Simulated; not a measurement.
# Tl in [Hg] 6p1: an all-electron calculation

Aim: the levels, the sizes of the orbitals and the parts of the energy of neutral thallium.

Method: scalar-relativistic Kohn-Sham, revPBE, spin-polarised, spherical densities, finite nucleus; open shells are filled with parallel spins first. Code: a radial shooting solver on a logarithmic mesh, Libxc functionals.

## (1) What is computed

```
element            : thallium (Z = 81)
charge             : 0
electrons          : 81
configuration      : [Hg] 6p1
nuclear rms radius : 5.4759 fm
```

The outer shells:

Tl
```
[Hg] core
6p [↑ ][  ][  ]
```

## (2) The run

The run's settings:

```text
Z 81
configuration [Hg] 6p1
relativity scalar-relativistic
functional pbe_r,pbe
spin polarised
nucleus finite rms 5.4759 fm
c 137.035999084
```

The run is started by

```bash
python run_ks.py task.json out
```

This one command runs every case of the session in turn.

**Question.** What will this run give?

The runs gave:

| quantity | value |
| --- | --- |
| total energy | -20241.1021 hartree |
| exchange-correlation share of it | 1.87 % |
| −T/E | 1.1256 |
| highest occupied level | 6p up, -2.550 eV |
| most extended occupied level | 6p up, <r> = 3.82 bohr |
| radius at density 0.001 e/bohr³ | 4.58 bohr |
| maxima of the radial density | 4 |
| ionisation energy, NIST | 6.108 (exp.) eV |

What this shows: 6 principal shells are occupied and 4 maxima appear in the radial density; where shells overlap, one shows as a shoulder or not at all. Relativity lifts −T/E to 1.126. The top level binds by 2.550 eV, 42 % of the NIST ionisation energy of 6.108 eV; the potential of a semilocal functional falls off too fast, so its top eigenvalue is too shallow. Open shells are spherical and high-spin; term and fine-structure splittings are not resolved. Spin-orbit splitting is averaged out at the scalar-relativistic level.

**Sources of the measured values.**

From NIST: ionisation energy of Tl 6.10829 eV.

Timing: the run behind this took 0.32 s on one thread of Intel Xeon Platinum 8375C. The host was shared, so the time is rough.
